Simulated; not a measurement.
# BFH4OSi: one molecule under many settings

Aim: run BFH4OSi under a spread of inputs, and see what each costs and gives.

The runs use an electronic-structure code, Gaussian basis; the settings change from run to run.

### Step 1. The molecule

The geometry comes from an earlier relaxation with PBE0-D4 in a triple-zeta def2 set; it is a stationary point, not always the lowest conformer.

SMILES `OB(F)[SiH3]`, 8 atoms, charge 0, spin multiplicity 1.

Atoms are counted from 1 here; the program's logs count them from 0.

Bond lengths: O1–B2 1.349 Å, O1–H5 0.959 Å, B2–F3 1.329 Å, B2–Si4 2.039 Å, Si4–H6 1.487 Å, Si4–H7 1.491 Å, Si4–H8 1.487 Å. Angles: B2–O1–H5 113.8°, O1–B2–F3 115.6°, O1–B2–Si4 125.2°, F3–B2–Si4 119.1°, B2–Si4–H6 110.6°, B2–Si4–H7 110.3°, B2–Si4–H8 110.6°, H6–Si4–H7 108.4°, H6–Si4–H8 108.5°, H7–Si4–H8 108.4°.

Coordinates:

```
O     1.7055    0.4806   -0.9072
B     1.0155   -0.2278    0.0109
F     1.7355   -1.0617    0.7535
Si   -0.9956   -0.1057    0.3213
H     1.1604    1.0738   -1.4283
H    -1.2841    0.3254    1.7152
H    -1.6045    0.8843   -0.6125
H    -1.6407   -1.4260    0.0914
```

### Step 2. SVWN5/6-31G

This run has charge +1, multiplicity 2, restricted open-shell orbitals, coordinates scaled by 1.05.

The input, in.yaml:

```yaml
crystal:
  periodic: [false, false, false]
  atoms:
    - {symbol: O, position_ang: [1.790817, 0.504676, -0.952596]}
    - {symbol: B, position_ang: [1.066255, -0.239217, 0.011425]}
    - {symbol: F, position_ang: [1.822265, -1.114835, 0.791218]}
    - {symbol: Si, position_ang: [-1.045333, -0.111008, 0.337372]}
    - {symbol: H, position_ang: [1.218457, 1.127535, -1.499700]}
    - {symbol: H, position_ang: [-1.348265, 0.341631, 1.801002]}
    - {symbol: H, position_ang: [-1.684717, 0.928468, -0.643174]}
    - {symbol: H, position_ang: [-1.722774, -1.497309, 0.095969]}
basis:
  gaussian: {orbitals: 6-31G}
total_charge: 1
magnetization: {spin_polarized: false, initial_magnetization: 1}
hamiltonian: {xc: {name: SVWN5}}
output: {forces: true}
```

Started as:

```bash
$ dft run in.yaml --threads 2 --pin off --events-out ev --progress --plain --max-ram 4352MiB
```

The program printed, shortened:

```text
Functional definition: SVWN5
  name "SVWN5"
  cite "Dirac, Proc. Camb. Phil. Soc. 26, 376 (1930) doi:10.1017/S0305004100016108"
  cite "Slater, Phys. Rev. 81, 385 (1951) doi:10.1103/PhysRev.81.385"
  cite "Vosko, Wilk & Nusair, Can. J. Phys. 58, 1200 (1980) doi:10.1139/p80-159"
[...]
544 factors; integrals over basis functions are off by at most 1.9e-4 eV
[...]
mean field -13300.09963849 eV, -488.7696465831 hartree, gradient 3.3e-5 eV, S^2 0.750000; 5 other end points of the search recorded, 0 dependent functions left out
[...]
reference -13300.09966621 eV, -488.7696476019 hartree; 20, 19 occupied and 28, 29 virtual orbitals, 544 factors
Total energy: -13300.09966621 eV, -488.7696476019 hartree
Atom 0 at     1.790817     0.504676    -0.952596 Å, force    -3.398314    -0.746030     1.556324 eV/Å
Atom 1 at     1.066255    -0.239217     0.011425 Å, force     4.684775    -0.693649    -0.284708 eV/Å
Atom 2 at     1.822265    -1.114835     0.791218 Å, force    -2.106752     1.338424    -0.981779 eV/Å
Atom 3 at    -1.045333    -0.111008     0.337372 Å, force    -2.371755     0.224891     0.278797 eV/Å
Atom 4 at     1.218457     1.127535    -1.499700 Å, force     0.867848     0.071878    -0.268986 eV/Å
Atom 5 at    -1.348265     0.341631     1.801002 Å, force     0.726099    -0.147669    -0.503072 eV/Å
Atom 6 at    -1.684717     0.928468    -0.643174 Å, force     0.771924    -0.390981     0.251826 eV/Å
Atom 7 at    -1.722774    -1.497309     0.095969 Å, force     0.826176     0.343136    -0.048403 eV/Å
Dipole moment:    -0.726128     0.426330    -0.300859 e Å
```

Run time: 1.4 s. Hardware: 2 threads of Intel Xeon Platinum 8488C, shared host.

Largest force 4.744 eV/Å.

### Step 3. B3LYP/def2-TZVP

Options: charge +1, multiplicity 2.

The input, in.yaml:

```yaml
crystal:
  periodic: [false, false, false]
  atoms:
    - {symbol: O, position_ang: [1.705540, 0.480643, -0.907234]}
    - {symbol: B, position_ang: [1.015481, -0.227826, 0.010881]}
    - {symbol: F, position_ang: [1.735490, -1.061748, 0.753541]}
    - {symbol: Si, position_ang: [-0.995556, -0.105722, 0.321306]}
    - {symbol: H, position_ang: [1.160436, 1.073843, -1.428286]}
    - {symbol: H, position_ang: [-1.284062, 0.325363, 1.715240]}
    - {symbol: H, position_ang: [-1.604492, 0.884255, -0.612547]}
    - {symbol: H, position_ang: [-1.640738, -1.426009, 0.091399]}
basis:
  gaussian: {orbitals: def2-TZVP}
total_charge: 1
magnetization: {spin_polarized: true, initial_magnetization: 1}
hamiltonian: {xc: {name: B3LYP}}
```

Same command.

The program printed, shortened:

```text
Functional definition: B3LYP
  name "B3LYP"
  cite "Stephens, Devlin, Chabalowski & Frisch, J. Phys. Chem. 98, 11623 (1994) doi:10.1021/j100096a001"
  cite "Becke, Phys. Rev. A 38, 3098 (1988) doi:10.1103/PhysRevA.38.3098"
  cite "Lee, Yang & Parr, Phys. Rev. B 37, 785 (1988) doi:10.1103/PhysRevB.37.785"
  cite "Vosko, Wilk & Nusair, Can. J. Phys. 58, 1200 (1980) doi:10.1139/p80-159"
[...]
913 factors; their error is unknown
[...]
mean field -13378.22089358 eV, -491.6405497552 hartree, gradient 2.6e-5 eV, S^2 0.753138; 2 other end points of the search recorded, 0 dependent functions left out
reference -13378.22114525 eV, -491.6405590041 hartree; 20, 19 occupied and 134, 135 virtual orbitals, 913 factors
Total energy: -13378.22114525 eV, -491.6405590041 hartree
```

It took 4.4 s on 2 threads of Intel Xeon Platinum 8488C, shared host; peak memory 0.38 GiB.

⟨S²⟩ 0.753.

### Step 4. wB97X-V/def2-mTZVPP

Set apart from the defaults: multiplicity 3.

Edit in.yaml of step 3 so:

```diff
@@ -12,5 +12,5 @@
 basis:
-  gaussian: {orbitals: def2-TZVP}
-total_charge: 1
-magnetization: {spin_polarized: true, initial_magnetization: 1}
-hamiltonian: {xc: {name: B3LYP}}
+  gaussian: {orbitals: def2-mTZVPP}
+magnetization: {spin_polarized: true, initial_magnetization: 2}
+hamiltonian: {xc: {name: wB97X-V}}
+output: {forces: true}
```

The command is unchanged.

The program printed, shortened:

```text
Functional definition: wB97X-V
  name "wB97X-V"
  cite "Mardirossian & Head-Gordon, Phys. Chem. Chem. Phys. 16, 9904 (2014) doi:10.1039/C3CP54374A"
  cite "Becke, J. Chem. Phys. 107, 8554 (1997) doi:10.1063/1.475007"
  cite "Vydrov & Van Voorhis, J. Chem. Phys. 133, 244103 (2010) doi:10.1063/1.3521275"
[...]
      + integral(e_c_pw_opposite_spin*poly(b97_u_opposite, cos0, cos1)) + vv10(b, c)
953 factors; their error is unknown
298 factors; integrals over basis functions are off by at most 6.8e-6 eV
[...]
mean field -13379.23219400 eV, -491.6777143602 hartree, gradient 8.0e-5 eV, S^2 2.004358; 0 other end points of the search recorded, 0 dependent functions left out
[...]
reference -13379.23219333 eV, -491.6777143357 hartree; 21, 19 occupied and 93, 95 virtual orbitals, 953 factors
Total energy: -13379.23219333 eV, -491.6777143357 hartree
Atom 0 at     1.705540     0.480643    -0.907234 Å, force    -0.070094     1.533361    -1.643323 eV/Å
Atom 1 at     1.015481    -0.227826     0.010881 Å, force     0.524890    -0.612814     0.551197 eV/Å
Atom 2 at     1.735490    -1.061748     0.753541 Å, force    -0.292919    -0.988411     1.132336 eV/Å
Atom 3 at    -0.995556    -0.105722     0.321306 Å, force    -0.858738     0.154374     0.020979 eV/Å
Atom 4 at     1.160436     1.073843    -1.428286 Å, force     0.193001     0.249398    -0.311872 eV/Å
Atom 5 at    -1.284062     0.325363     1.715240 Å, force     0.010985    -0.109459     0.225647 eV/Å
Atom 6 at    -1.604492     0.884255    -0.612547 Å, force     0.505783    -0.010100    -0.101050 eV/Å
Atom 7 at    -1.640738    -1.426009     0.091399 Å, force    -0.012908    -0.216349     0.126087 eV/Å
Dipole moment:    -0.538241     0.289359    -0.194459 e Å
```

It took 8 s on 2 threads of Intel Xeon Platinum 8488C, shared host; peak memory 0.41 GiB.

Largest force 2.249 eV/Å, dipole 3.08 D, ⟨S²⟩ 2.004.

### Step 5. RPA/def2-SVPD

Edit in.yaml of step 4 so:

```diff
@@ -12,5 +12,4 @@
 basis:
-  gaussian: {orbitals: def2-mTZVPP}
-magnetization: {spin_polarized: true, initial_magnetization: 2}
-hamiltonian: {xc: {name: wB97X-V}}
-output: {forces: true}
+  gaussian: {orbitals: def2-SVPD}
+hamiltonian: {xc: {name: HF}}
+correlation: {method: rpa}
```

Launched as before.

The program printed:

```text
Functional definition: HF
  name "HF"
  cite "Fock, Z. Phys. 61, 126 (1930) doi:10.1007/BF01340294"
  parent pbe
  exchange = exact_x
  correlation = 0
1187 factors; integrals over basis functions are off by at most 8.7e-4 eV
mean field evaluation 1: about -13333.4553 eV, gradient 3.9e1 eV
mean field evaluation 2: about -13333.4852 eV, gradient 3.9e1 eV
mean field evaluation 4: about -13336.6836 eV, gradient 3.0e0 eV
mean field evaluation 8: about -13336.7299 eV, gradient 2.6e-1 eV
mean field -13336.73010968 eV, -490.1157915703 hartree, gradient 7.8e-7 eV, S^2 0.000000; 0 other end points of the search recorded, 0 dependent functions left out
8 core orbitals not correlated: weight in the atoms' cores, before any rotation towards them, 1.000 or more for the frozen orbitals, at most 0.000 for the correlated occupied ones
reference -13336.73010968 eV, -490.1157915703 hartree; 12, 12 occupied and 102, 102 virtual orbitals, 1187 factors
Total energy: -13354.88018619 eV, -490.7827945796 hartree
```

It took 1.9 s on 2 threads of Intel Xeon Platinum 8488C, shared host.

### Step 6. B3LYP5/def2-TZVPP

Edit in.yaml of step 5 so:

```diff
@@ -12,4 +12,4 @@
 basis:
-  gaussian: {orbitals: def2-SVPD}
-hamiltonian: {xc: {name: HF}}
-correlation: {method: rpa}
+  gaussian: {orbitals: def2-TZVPP}
+hamiltonian: {xc: {name: B3LYP5}}
+output: {forces: true}
```

Launched as before.

The program printed, shortened:

```text
Functional definition: B3LYP5
  name "B3LYP5"
  cite "Stephens, Devlin, Chabalowski & Frisch, J. Phys. Chem. 98, 11623 (1994) doi:10.1021/j100096a001"
  cite "Becke, Phys. Rev. A 38, 3098 (1988) doi:10.1103/PhysRevA.38.3098"
  cite "Lee, Yang & Parr, Phys. Rev. B 37, 785 (1988) doi:10.1103/PhysRevB.37.785"
  cite "Vosko, Wilk & Nusair, Can. J. Phys. 58, 1200 (1980) doi:10.1139/p80-159"
[...]
1003 factors; their error is unknown
[...]
mean field -13385.07823126 eV, -491.8925522669 hartree, gradient 4.8e-5 eV, S^2 0.000000; 0 other end points of the search recorded, 0 dependent functions left out
[...]
reference -13385.07848129 eV, -491.8925614553 hartree; 20, 20 occupied and 171, 171 virtual orbitals, 1003 factors
Total energy: -13385.07848129 eV, -491.8925614553 hartree
Atom 0 at     1.705540     0.480643    -0.907234 Å, force     0.069130     0.097389    -0.119743 eV/Å
Atom 1 at     1.015481    -0.227826     0.010881 Å, force    -0.181784     0.029177     0.006499 eV/Å
Atom 2 at     1.735490    -1.061748     0.753541 Å, force     0.139869    -0.164866     0.148066 eV/Å
Atom 3 at    -0.995556    -0.105722     0.321306 Å, force    -0.113486     0.000374     0.024746 eV/Å
Atom 4 at     1.160436     1.073843    -1.428286 Å, force     0.027306     0.042068    -0.051456 eV/Å
Atom 5 at    -1.284062     0.325363     1.715240 Å, force     0.007230    -0.022586    -0.072032 eV/Å
Atom 6 at    -1.604492     0.884255    -0.612547 Å, force     0.025480    -0.052190     0.050276 eV/Å
Atom 7 at    -1.640738    -1.426009     0.091399 Å, force     0.026255     0.070634     0.013644 eV/Å
Dipole moment:    -0.255388     0.268496    -0.233834 e Å
```

Run time: 3 s. Hardware: 2 threads of Intel Xeon Platinum 8488C, shared host; peak memory 0.4 GiB.

Largest force 0.262 eV/Å, dipole 2.10 D.

### Step 7. B3LYP/aug-pcseg-2

Set apart from the defaults: D3(BJ) dispersion, high accuracy, the search for lower states set to light.

Edit in.yaml of step 6 so:

```diff
@@ -12,4 +12,6 @@
 basis:
-  gaussian: {orbitals: def2-TZVPP}
-hamiltonian: {xc: {name: B3LYP5}}
+  gaussian: {orbitals: aug-pcseg-2}
+hamiltonian: {xc: {name: B3LYP}, dispersion: d3bj}
+accuracy: high
+scf: {lower_state_search: light}
 output: {forces: true}
```

The command is unchanged.

The program printed, shortened:

```text
Functional definition: B3LYP
  name "B3LYP"
  cite "Stephens, Devlin, Chabalowski & Frisch, J. Phys. Chem. 98, 11623 (1994) doi:10.1021/j100096a001"
  cite "Becke, Phys. Rev. A 38, 3098 (1988) doi:10.1103/PhysRevA.38.3098"
  cite "Lee, Yang & Parr, Phys. Rev. B 37, 785 (1988) doi:10.1103/PhysRevB.37.785"
  cite "Vosko, Wilk & Nusair, Can. J. Phys. 58, 1200 (1980) doi:10.1139/p80-159"
[...]
4332 factors; integrals over basis functions are off by at most 3.5e-9 eV
[...]
mean field -13389.36092005 eV, -492.0499381771 hartree, gradient 2.9e-8 eV, S^2 0.000000; 0 other end points of the search recorded, 0 dependent functions left out
[...]
reference -13389.36096859 eV, -492.0499399609 hartree; 20, 20 occupied and 260, 260 virtual orbitals, 4332 factors
Total energy: -13389.58626794 eV, -492.0582195592 hartree
Atom 0 at     1.705540     0.480643    -0.907234 Å, force     0.005852     0.076299    -0.082988 eV/Å
Atom 1 at     1.015481    -0.227826     0.010881 Å, force    -0.125304     0.019907     0.004039 eV/Å
Atom 2 at     1.735490    -1.061748     0.753541 Å, force     0.094360    -0.118348     0.107817 eV/Å
Atom 3 at    -0.995556    -0.105722     0.321306 Å, force    -0.107898     0.003113     0.020549 eV/Å
Atom 4 at     1.160436     1.073843    -1.428286 Å, force     0.035953     0.024457    -0.034323 eV/Å
Atom 5 at    -1.284062     0.325363     1.715240 Å, force     0.017024    -0.026788    -0.084387 eV/Å
Atom 6 at    -1.604492     0.884255    -0.612547 Å, force     0.041036    -0.059442     0.054675 eV/Å
Atom 7 at    -1.640738    -1.426009     0.091399 Å, force     0.038977     0.080803     0.014618 eV/Å
Dipole moment:    -0.263013     0.265749    -0.229184 e Å
```

It took 40 s on 2 threads of Intel Xeon Platinum 8488C, shared host; peak memory 2.3 GiB.

Largest force 0.186 eV/Å, dipole 2.11 D.

### Step 8. RPA/def2-TZVP

Options: charge +1, multiplicity 2, restricted open-shell orbitals.

Edit in.yaml of step 7 so:

```diff
@@ -12,6 +12,6 @@
 basis:
-  gaussian: {orbitals: aug-pcseg-2}
-hamiltonian: {xc: {name: B3LYP}, dispersion: d3bj}
-accuracy: high
-scf: {lower_state_search: light}
-output: {forces: true}
+  gaussian: {orbitals: def2-TZVP}
+total_charge: 1
+magnetization: {spin_polarized: false, initial_magnetization: 1}
+hamiltonian: {xc: {name: HF}}
+correlation: {method: rpa}
```

Same command.

The program printed, shortened:

```text
Functional definition: HF
  name "HF"
  cite "Fock, Z. Phys. 61, 126 (1930) doi:10.1007/BF01340294"
  parent pbe
[...]
1033 factors; integrals over basis functions are off by at most 1.0e-3 eV
[...]
mean field -13335.19976507 eV, -490.0595524433 hartree, gradient 1.7e-6 eV, S^2 0.750000; 7 other end points of the search recorded, 0 dependent functions left out
[...]
8 core orbitals not correlated: weight in the atoms' cores, before any rotation towards them, 1.000 or more for the frozen orbitals, at most 0.000 for the correlated occupied ones
reference -13335.19976507 eV, -490.0595524433 hartree; 12, 11 occupied and 134, 135 virtual orbitals, 1033 factors
Total energy: -13357.31161392 eV, -490.8721479007 hartree
```

Wall time 28 s (2 threads of Intel Xeon Platinum 8488C, shared host); peak memory 0.33 GiB.

### Step 9. PBE0-DH/pcseg-2

This run has charge +1, multiplicity 2, density fitting with def2-universal-jkfit, a point charge of 2.00 e beside it.

Edit in.yaml of step 8 so:

```diff
@@ -12,6 +12,6 @@
 basis:
-  gaussian: {orbitals: def2-TZVP}
+  gaussian: {orbitals: pcseg-2, fitting: {mean_field: def2-universal-jkfit}, point_charges: [{charge: 2.00, position_ang: [5.567, -0.033, -0.571]}]}
 total_charge: 1
-magnetization: {spin_polarized: false, initial_magnetization: 1}
-hamiltonian: {xc: {name: HF}}
-correlation: {method: rpa}
+magnetization: {spin_polarized: true, initial_magnetization: 1}
+hamiltonian: {xc: {name: PBE0-DH}}
+output: {forces: true}
```

Same command.

The program printed, shortened:

```text
Functional definition: PBE0-DH
  name "PBE0-DH"
  cite "Brémond & Adamo, J. Chem. Phys. 135, 024106 (2011) doi:10.1063/1.3604569"
  cite "Perdew, Burke & Ernzerhof, Phys. Rev. Lett. 77, 3865 (1996) doi:10.1103/PhysRevLett.77.3865"
[...]
429 factors; integrals over basis functions are off by at most 1.2e0 eV
[...]
mean field -13360.05992558 eV, -490.9731464912 hartree, gradient 2.8e-6 eV, S^2 0.756122; 5 other end points of the search recorded, 0 dependent functions left out
8 core orbitals not correlated: weight in the atoms' cores, before any rotation towards them, 1.000 or more for the frozen orbitals, at most 0.000 for the correlated occupied ones
reference -13360.05995114 eV, -490.9731474304 hartree; 12, 11 occupied and 160, 161 virtual orbitals, 429 factors
second order -22.45491325 eV of doubles, -0.00000000 eV of singles
[...]
Total energy: -13362.86681529 eV, -491.0762977856 hartree
Atom 0 at     1.705540     0.480643    -0.907234 Å, force    -1.751096    -0.351527     0.897894 eV/Å
Atom 1 at     1.015481    -0.227826     0.010881 Å, force     5.179671    -1.127687    -0.079879 eV/Å
Atom 2 at     1.735490    -1.061748     0.753541 Å, force    -1.791629     0.996645    -0.623245 eV/Å
Atom 3 at    -0.995556    -0.105722     0.321306 Å, force    -5.060323     0.356843     0.720974 eV/Å
Atom 4 at     1.160436     1.073843    -1.428286 Å, force     0.121466     0.407982    -0.519687 eV/Å
Atom 5 at    -1.284062     0.325363     1.715240 Å, force     0.986468     0.065161     0.194477 eV/Å
Atom 6 at    -1.604492     0.884255    -0.612547 Å, force     0.906741     0.105126    -0.303927 eV/Å
Atom 7 at    -1.640738    -1.426009     0.091399 Å, force     0.894081    -0.422498    -0.239997 eV/Å
Dipole moment:    -1.287206     0.348356    -0.132151 e Å
```

It took 19 s on 2 threads of Intel Xeon Platinum 8488C, shared host; peak memory 0.49 GiB.

Largest force 5.302 eV/Å, ⟨S²⟩ 0.756.

### Step 10. PBE-QIDH/STO-3G

Options: multiplicity 3, atoms shaken by 0.03 Å, high accuracy.

The input, in.yaml:

```yaml
crystal:
  periodic: [false, false, false]
  atoms:
    - {symbol: O, position_ang: [1.731189, 0.480643, -0.955375]}
    - {symbol: B, position_ang: [1.024368, -0.251405, -0.012516]}
    - {symbol: F, position_ang: [1.736287, -1.035700, 0.751180]}
    - {symbol: Si, position_ang: [-1.028321, -0.091667, 0.272175]}
    - {symbol: H, position_ang: [1.171101, 1.114768, -1.457768]}
    - {symbol: H, position_ang: [-1.253414, 0.395813, 1.730903]}
    - {symbol: H, position_ang: [-1.618540, 0.846392, -0.620352]}
    - {symbol: H, position_ang: [-1.666401, -1.371768, 0.060855]}
basis:
  gaussian: {orbitals: STO-3G}
magnetization: {spin_polarized: true, initial_magnetization: 2}
hamiltonian: {xc: {name: PBE-QIDH}}
accuracy: high
```

The command is unchanged.

The program printed, shortened:

```text
Functional definition: PBE-QIDH
  name "PBE-QIDH"
  cite "Brémond, Sancho-García, Pérez-Jiménez & Adamo, J. Chem. Phys. 141, 031101 (2014) doi:10.1063/1.4890314"
  cite "Perdew, Burke & Ernzerhof, Phys. Rev. Lett. 77, 3865 (1996) doi:10.1103/PhysRevLett.77.3865"
[...]
548 factors; integrals over basis functions are off by at most 2.5e-8 eV
[...]
mean field -13193.79856790 eV, -484.8631542923 hartree, gradient 2.0e-8 eV, S^2 2.006038; 2 other end points of the search recorded, 0 dependent functions left out
8 core orbitals not correlated: weight in the atoms' cores, before any rotation towards them, 1.000 or more for the frozen orbitals, at most 0.000 for the correlated occupied ones
reference -13193.79856854 eV, -484.8631543160 hartree; 13, 11 occupied and 7, 9 virtual orbitals, 548 factors
second order -4.38942195 eV of doubles, -0.00000000 eV of singles
Total energy: -13195.26170919 eV, -484.9169237432 hartree
```

It took 2.3 s on 2 threads of Intel Xeon Platinum 8488C, shared host.

⟨S²⟩ 2.006.

### Step 11. The runs in one table

| level | charge | multiplicity | geometry | functions | energy (eV) | time |
| --- | --- | --- | --- | --- | --- | --- |
| SVWN5/6-31G | 1 | 2 | scaled | 48 | -13300.100 | 1.4 s |
| B3LYP/def2-TZVP | 1 | 2 | relaxed | 154 | -13378.221 | 4.4 s |
| wB97X-V/def2-mTZVPP | 0 | 3 | relaxed | 114 | -13379.232 | 8 s |
| RPA/def2-SVPD | 0 | 1 | relaxed | 122 | -13354.880 | 1.9 s |
| B3LYP5/def2-TZVPP | 0 | 1 | relaxed | 191 | -13385.078 | 3 s |
| B3LYP/aug-pcseg-2 | 0 | 1 | relaxed | 280 | -13389.586 | 40 s |
| RPA/def2-TZVP | 1 | 2 | relaxed | 154 | -13357.312 | 28 s |
| PBE0-DH/pcseg-2 | 1 | 2 | relaxed, point charge | 180 | -13362.867 | 19 s |
| PBE-QIDH/STO-3G | 0 | 3 | shaken | 28 | -13195.262 | 2.3 s |

### Step 12. Results

```
                                         quantity                    value
                                             runs                        9
                                         quickest       SVWN5/6-31G, 1.4 s
                                          slowest  B3LYP/aug-pcseg-2, 40 s
spread of total energies, same state and geometry                  34.7 eV
                  dipole, same state and geometry           2.10 to 2.11 D
```

In words: Run time spans a factor of 29, from SVWN5/6-31G to B3LYP/aug-pcseg-2. The jobs differ in tasks and options as well as level. At the PBE0-D4/def2-TZVP geometry and in the same state, runs without warnings or point charges leave forces up to 0.26 eV/Å (B3LYP5/def2-TZVPP).
